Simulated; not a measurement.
# Cl₃GeHS: one molecule under many settings

Aim: run Cl₃GeHS under a spread of inputs, and see what each costs and gives.

Computed with an electronic-structure code, Gaussian basis. Level: the settings change from run to run.

### 1 The relaxed structure

An earlier PBE0-D4 in a triple-zeta def2 set relaxation fixed the geometry.

SMILES `[SH][Ge]([Cl])([Cl])[Cl]`, 6 atoms, charge 0, spin multiplicity 1.

Atoms are counted from 1 here; the program's logs count them from 0.

Bond lengths: S1–Ge2 2.188 Å, S1–H6 1.346 Å, Ge2–Cl3 2.123 Å, Ge2–Cl4 2.129 Å, Ge2–Cl5 2.129 Å. Angles: Ge2–S1–H6 92.3°, S1–Ge2–Cl3 107.1°, S1–Ge2–Cl4 112.4°, S1–Ge2–Cl5 112.3°, Cl3–Ge2–Cl4 109.1°, Cl3–Ge2–Cl5 109.1°, Cl4–Ge2–Cl5 106.7°.

As a file:

```
atom     x (Å)     y (Å)     z (Å)
  S1  -1.04324   0.60577   1.36740
 Ge2   0.33888  -0.25508  -0.09445
 Cl3   1.72261  -1.45234   0.98191
 Cl4  -0.65523  -1.46679  -1.53604
 Cl5   1.40302   1.23687  -1.17904
  H6  -1.72403   1.26758   0.41403
```

### 2 CCSD(T)/def2-mTZVP

This run has charge +1, multiplicity 2, atoms shaken by 0.08 Å.

in.yaml reads:

```yaml
crystal:
  periodic: [false, false, false]
  atoms:
    - {symbol: S, position_ang: [-1.009902, 0.543683, 1.325518]}
    - {symbol: Ge, position_ang: [0.254956, -0.192276, -0.055950]}
    - {symbol: Cl, position_ang: [1.719735, -1.435932, 0.786623]}
    - {symbol: Cl, position_ang: [-0.657340, -1.599766, -1.473062]}
    - {symbol: Cl, position_ang: [1.392074, 1.208164, -1.260275]}
    - {symbol: H, position_ang: [-1.607947, 1.187739, 0.428040]}
basis:
  gaussian: {orbitals: def2-mTZVP}
total_charge: 1
magnetization: {spin_polarized: true, initial_magnetization: 1}
hamiltonian: {xc: {name: HF}}
correlation: {method: ccsd_t}
```

Command:

```sh
$ dft run in.yaml --threads 4 --pin off --events-out ev --progress --plain --max-ram 10444MiB
```

The program printed, shortened:

```text
Functional definition: HF
  name "HF"
  cite "Fock, Z. Phys. 61, 126 (1930) doi:10.1007/BF01340294"
  parent pbe
[...]
1122 factors; integrals over basis functions are off by at most 6.4e-4 eV
[...]
mean field -104811.64108225 eV, -3851.7567658908 hartree, gradient 2.0e-6 eV, S^2 0.763215; 10 other end points of the search recorded, 0 dependent functions left out
determinant -104811.64108225 eV, -3851.7567658908 hartree, with singles and doubles -104832.76017959 eV, -3852.5328784028 hartree
determinant -104811.33592057 eV, -3851.7455514060 hartree, with singles and doubles -104832.41974524 eV, -3852.5203676714 hartree
determinant -104811.16778171 eV, -3851.7393724168 hartree, with singles and doubles -104832.63860734 eV, -3852.5284107051 hartree
determinant -104810.90076791 eV, -3851.7295598404 hartree, with singles and doubles -104832.35592362 eV, -3852.5180222699 hartree
determinant -104810.78871137 eV, -3851.7254418385 hartree, with singles and doubles -104832.27132313 eV, -3852.5149132593 hartree
determinant -104810.30705255 eV, -3851.7077412033 hartree, with singles and doubles -104832.09949201 eV, -3852.5085985823 hartree
determinant -104811.64108225 eV, -3851.7567658908 hartree, with singles and doubles -104832.78728144 eV, -3852.5338743775 hartree
determinant -104811.33592057 eV, -3851.7455514060 hartree, with singles and doubles -104832.57864782 eV, -3852.5262072333 hartree
determinant -104811.16778171 eV, -3851.7393724168 hartree, with singles and doubles -104832.71631238 eV, -3852.5312663126 hartree
determinant -104810.90076791 eV, -3851.7295598404 hartree, with singles and doubles -104832.44873153 eV, -3852.5214328976 hartree
determinant -104810.78871137 eV, -3851.7254418385 hartree, with singles and doubles -104832.43785329 eV, -3852.5210331299 hartree
29 core orbitals not correlated: weight in the atoms' cores, before any rotation towards them, 1.000 or more for the frozen orbitals, at most 0.000 for the correlated occupied ones
reference -104811.64108225 eV, -3851.7567658908 hartree; 21, 20 occupied and 77, 78 virtual orbitals, 1122 factors
second order -19.89104963 eV of doubles, -0.00000000 eV of singles
cycle   1  -21.14620103 eV  change   -1.8e-6 eV  update   7.3e-6
perturbative correction -0.67659046 eV, -0.0248642408 hartree
Total energy: -104833.46387374 eV, -3852.5587386860 hartree
```

Run time: 8 min. Hardware: 4 threads of Arm Neoverse V1, shared host; peak memory 1.6 GiB.

⟨S²⟩ 0.763, T1 0.029.

### 3 B3LYP/aug-pcseg-2

Set apart from the defaults: a grid of angular degree 11, relativity set to none, high accuracy.

in.yaml reads:

```yaml
crystal:
  periodic: [false, false, false]
  atoms:
    - {symbol: S, position_ang: [-1.043238, 0.605771, 1.367396]}
    - {symbol: Ge, position_ang: [0.338880, -0.255084, -0.094452]}
    - {symbol: Cl, position_ang: [1.722606, -1.452344, 0.981909]}
    - {symbol: Cl, position_ang: [-0.655234, -1.466785, -1.536038]}
    - {symbol: Cl, position_ang: [1.403020, 1.236867, -1.179041]}
    - {symbol: H, position_ang: [-1.724033, 1.267577, 0.414026]}
basis:
  gaussian: {orbitals: aug-pcseg-2, final_grid: {core_spheres: 5, valence_spheres: 4, degree: 11}}
hamiltonian: {xc: {name: B3LYP}, pseudopotentials: {relativity: none}}
accuracy: high
```

The command is unchanged.

The program printed, shortened:

```text
Functional definition: B3LYP
  name "B3LYP"
  cite "Stephens, Devlin, Chabalowski & Frisch, J. Phys. Chem. 98, 11623 (1994) doi:10.1021/j100096a001"
  cite "Becke, Phys. Rev. A 38, 3098 (1988) doi:10.1103/PhysRevA.38.3098"
  cite "Lee, Yang & Parr, Phys. Rev. B 37, 785 (1988) doi:10.1103/PhysRevB.37.785"
  cite "Vosko, Wilk & Nusair, Can. J. Phys. 58, 1200 (1980) doi:10.1139/p80-159"
[...]
4296 factors; integrals over basis functions are off by at most 4.2e-9 eV
[...]
mean field -104948.88784789 eV, -3856.8004914988 hartree, gradient 2.7e-8 eV, S^2 0.000000; 0 other end points of the search recorded, 0 dependent functions left out
reference -104948.88790078 eV, -3856.8004934426 hartree; 50, 50 occupied and 232, 232 virtual orbitals, 4296 factors
Total energy: -104948.88790078 eV, -3856.8004934426 hartree
```

Run time: 20 s. Hardware: 4 threads of Arm Neoverse V1, shared host; peak memory 2.5 GiB.

### 4 PBE0-DH/x2c-TZVPPall

Options: unrestricted orbitals, atoms shaken by 0.03 Å, a grid of angular degree 11.

in.yaml reads:

```yaml
crystal:
  periodic: [false, false, false]
  atoms:
    - {symbol: S, position_ang: [-1.020305, 0.645007, 1.333725]}
    - {symbol: Ge, position_ang: [0.313957, -0.240436, -0.042322]}
    - {symbol: Cl, position_ang: [1.694367, -1.456877, 0.982131]}
    - {symbol: Cl, position_ang: [-0.669964, -1.534682, -1.530379]}
    - {symbol: Cl, position_ang: [1.398160, 1.269270, -1.176574]}
    - {symbol: H, position_ang: [-1.707931, 1.269916, 0.410029]}
basis:
  gaussian: {orbitals: x2c-TZVPPall, final_grid: {core_spheres: 5, valence_spheres: 4, degree: 11}}
magnetization: {spin_polarized: true, initial_magnetization: 0}
hamiltonian: {xc: {name: PBE0-DH}}
output: {forces: true}
```

The command is unchanged.

The program printed, shortened:

```text
Functional definition: PBE0-DH
  name "PBE0-DH"
  cite "Brémond & Adamo, J. Chem. Phys. 135, 024106 (2011) doi:10.1063/1.3604569"
  cite "Perdew, Burke & Ernzerhof, Phys. Rev. Lett. 77, 3865 (1996) doi:10.1103/PhysRevLett.77.3865"
[...]
1429 factors; integrals over basis functions are off by at most 5.5e-4 eV
[...]
mean field -105649.70138683 eV, -3882.5549140262 hartree, gradient 5.5e-6 eV, S^2 0.000000; 0 other end points of the search recorded, 0 dependent functions left out
29 core orbitals not correlated: weight in the atoms' cores, before any rotation towards them, 1.000 or more for the frozen orbitals, at most 0.000 for the correlated occupied ones
reference -105649.70141647 eV, -3882.5549151157 hartree; 21, 21 occupied and 180, 180 virtual orbitals, 1429 factors
second order -33.26573961 eV of doubles, -0.00000000 eV of singles
[...]
Total energy: -105653.85963392 eV, -3882.7077267885 hartree
Relativity: scalar
Atom 0 at    -1.020305     0.645007     1.333725 Å, force    -0.238521    -0.085695     1.323845 eV/Å
Atom 1 at     0.313957    -0.240436    -0.042322 Å, force     0.710799    -0.446452    -2.100520 eV/Å
Atom 2 at     1.694367    -1.456877     0.982131 Å, force    -0.057837     0.080384     0.080257 eV/Å
Atom 3 at    -0.669964    -1.534682    -1.530379 Å, force     0.465918     0.800302     0.848034 eV/Å
Atom 4 at     1.398160     1.269270    -1.176574 Å, force    -0.495490    -0.713361     0.479880 eV/Å
Atom 5 at    -1.707931     1.269916     0.410029 Å, force    -0.384869     0.364821    -0.631496 eV/Å
Dipole moment:    -0.268734     0.216464     0.194729 e Å
```

Run time: 20 s. Hardware: 4 threads of Arm Neoverse V1, shared host; peak memory 1.1 GiB.

Largest force 2.262 eV/Å, dipole 1.90 D, ⟨S²⟩ 0.000.

### 5 B3LYP/STO-3G

Set apart from the defaults: multiplicity 3, density fitting with def2-universal-jkfit, a grid of angular degree 11, D4 dispersion, the search for lower states set to full.

in.yaml reads:

```yaml
crystal:
  periodic: [false, false, false]
  atoms:
    - {symbol: S, position_ang: [-1.043238, 0.605771, 1.367396]}
    - {symbol: Ge, position_ang: [0.338880, -0.255084, -0.094452]}
    - {symbol: Cl, position_ang: [1.722606, -1.452344, 0.981909]}
    - {symbol: Cl, position_ang: [-0.655234, -1.466785, -1.536038]}
    - {symbol: Cl, position_ang: [1.403020, 1.236867, -1.179041]}
    - {symbol: H, position_ang: [-1.724033, 1.267577, 0.414026]}
basis:
  gaussian: {orbitals: STO-3G, fitting: {mean_field: def2-universal-jkfit}, final_grid: {core_spheres: 5, valence_spheres: 4, degree: 11}}
magnetization: {spin_polarized: true, initial_magnetization: 2}
hamiltonian: {xc: {name: B3LYP}, dispersion: d4}
scf: {lower_state_search: full}
output: {forces: true}
```

Launched as before.

The program printed, shortened:

```text
Functional definition: B3LYP
  name "B3LYP"
  cite "Stephens, Devlin, Chabalowski & Frisch, J. Phys. Chem. 98, 11623 (1994) doi:10.1021/j100096a001"
  cite "Becke, Phys. Rev. A 38, 3098 (1988) doi:10.1103/PhysRevA.38.3098"
  cite "Lee, Yang & Parr, Phys. Rev. B 37, 785 (1988) doi:10.1103/PhysRevB.37.785"
  cite "Vosko, Wilk & Nusair, Can. J. Phys. 58, 1200 (1980) doi:10.1139/p80-159"
[...]
796 factors; integrals over basis functions are off by at most 1.6e-2 eV
[...]
mean field -103755.48282572 eV, -3812.9436658530 hartree, gradient 1.9e-5 eV, S^2 2.003762; 20 other end points of the search recorded, 0 dependent functions left out
[...]
reference -103755.48313052 eV, -3812.9436770542 hartree; 51, 49 occupied and 4, 6 virtual orbitals, 796 factors
Total energy: -103755.95123336 eV, -3812.9608795162 hartree
Atom 0 at    -1.043238     0.605771     1.367396 Å, force    -3.266893     1.872096     4.721715 eV/Å
Atom 1 at     0.338880    -0.255084    -0.094452 Å, force     2.119279    -1.389764    -1.904754 eV/Å
Atom 2 at     1.722606    -1.452344     0.981909 Å, force     1.290618    -1.104418     0.904124 eV/Å
Atom 3 at    -0.655234    -1.466785    -1.536038 Å, force    -1.205052    -1.760170    -1.794975 eV/Å
Atom 4 at     1.403020     1.236867    -1.179041 Å, force     1.560619     1.903421    -1.304227 eV/Å
Atom 5 at    -1.724033     1.267577     0.414026 Å, force    -0.498570     0.478835    -0.621884 eV/Å
Dipole moment:    -0.923016     0.611396     0.713277 e Å
```

Run time: 11 s. Hardware: 4 threads of Arm Neoverse V1, shared host; peak memory 0.32 GiB.

Largest force 6.039 eV/Å, dipole 6.33 D, ⟨S²⟩ 2.004.

### 6 B97/cc-pVDZ

Set apart from the defaults: coordinates scaled by 0.96.

in.yaml reads:

```yaml
crystal:
  periodic: [false, false, false]
  atoms:
    - {symbol: S, position_ang: [-1.001508, 0.581540, 1.312700]}
    - {symbol: Ge, position_ang: [0.325325, -0.244881, -0.090674]}
    - {symbol: Cl, position_ang: [1.653702, -1.394250, 0.942633]}
    - {symbol: Cl, position_ang: [-0.629025, -1.408114, -1.474596]}
    - {symbol: Cl, position_ang: [1.346899, 1.187392, -1.131879]}
    - {symbol: H, position_ang: [-1.655072, 1.216874, 0.397464]}
basis:
  gaussian: {orbitals: cc-pVDZ}
hamiltonian: {xc: {name: B97}}
output: {forces: true}
```

Same command.

The program printed, shortened:

```text
Functional definition: B97
  name "B97"
  cite "Becke, J. Chem. Phys. 107, 8554 (1997) doi:10.1063/1.475007"
[...]
      + integral(e_c_pw_opposite_spin*poly(b97_u_opposite, cos0, cos1, cos2))
1148 factors; integrals over basis functions are off by at most 5.5e-4 eV
[...]
mean field -104932.01085762 eV, -3856.1802735461 hartree, gradient 3.1e-5 eV, S^2 0.000000; 0 other end points of the search recorded, 0 dependent functions left out
[...]
reference -104932.01087614 eV, -3856.1802742265 hartree; 50, 50 occupied and 54, 54 virtual orbitals, 1148 factors
Total energy: -104932.01087614 eV, -3856.1802742265 hartree
Atom 0 at    -1.001508     0.581540     1.312700 Å, force    -0.459905    -0.063216     2.958617 eV/Å
Atom 1 at     0.325325    -0.244881    -0.090674 Å, force    -0.295063     0.191783     0.242525 eV/Å
Atom 2 at     1.653702    -1.394250     0.942633 Å, force     1.807937    -1.566188     1.421147 eV/Å
Atom 3 at    -0.629025    -1.408114    -1.474596 Å, force    -1.301261    -1.569754    -1.853777 eV/Å
Atom 4 at     1.346899     1.187392    -1.131879 Å, force     1.373852     1.942843    -1.389235 eV/Å
Atom 5 at    -1.655072     1.216874     0.397464 Å, force    -1.125560     1.064533    -1.379276 eV/Å
Dipole moment:    -0.222986     0.171277     0.008973 e Å
```

Wall time 4.4 s (4 threads of Arm Neoverse V1, shared host); peak memory 0.34 GiB.

Largest force 2.995 eV/Å, dipole 1.35 D.

(Continued in part 2 of 2.)
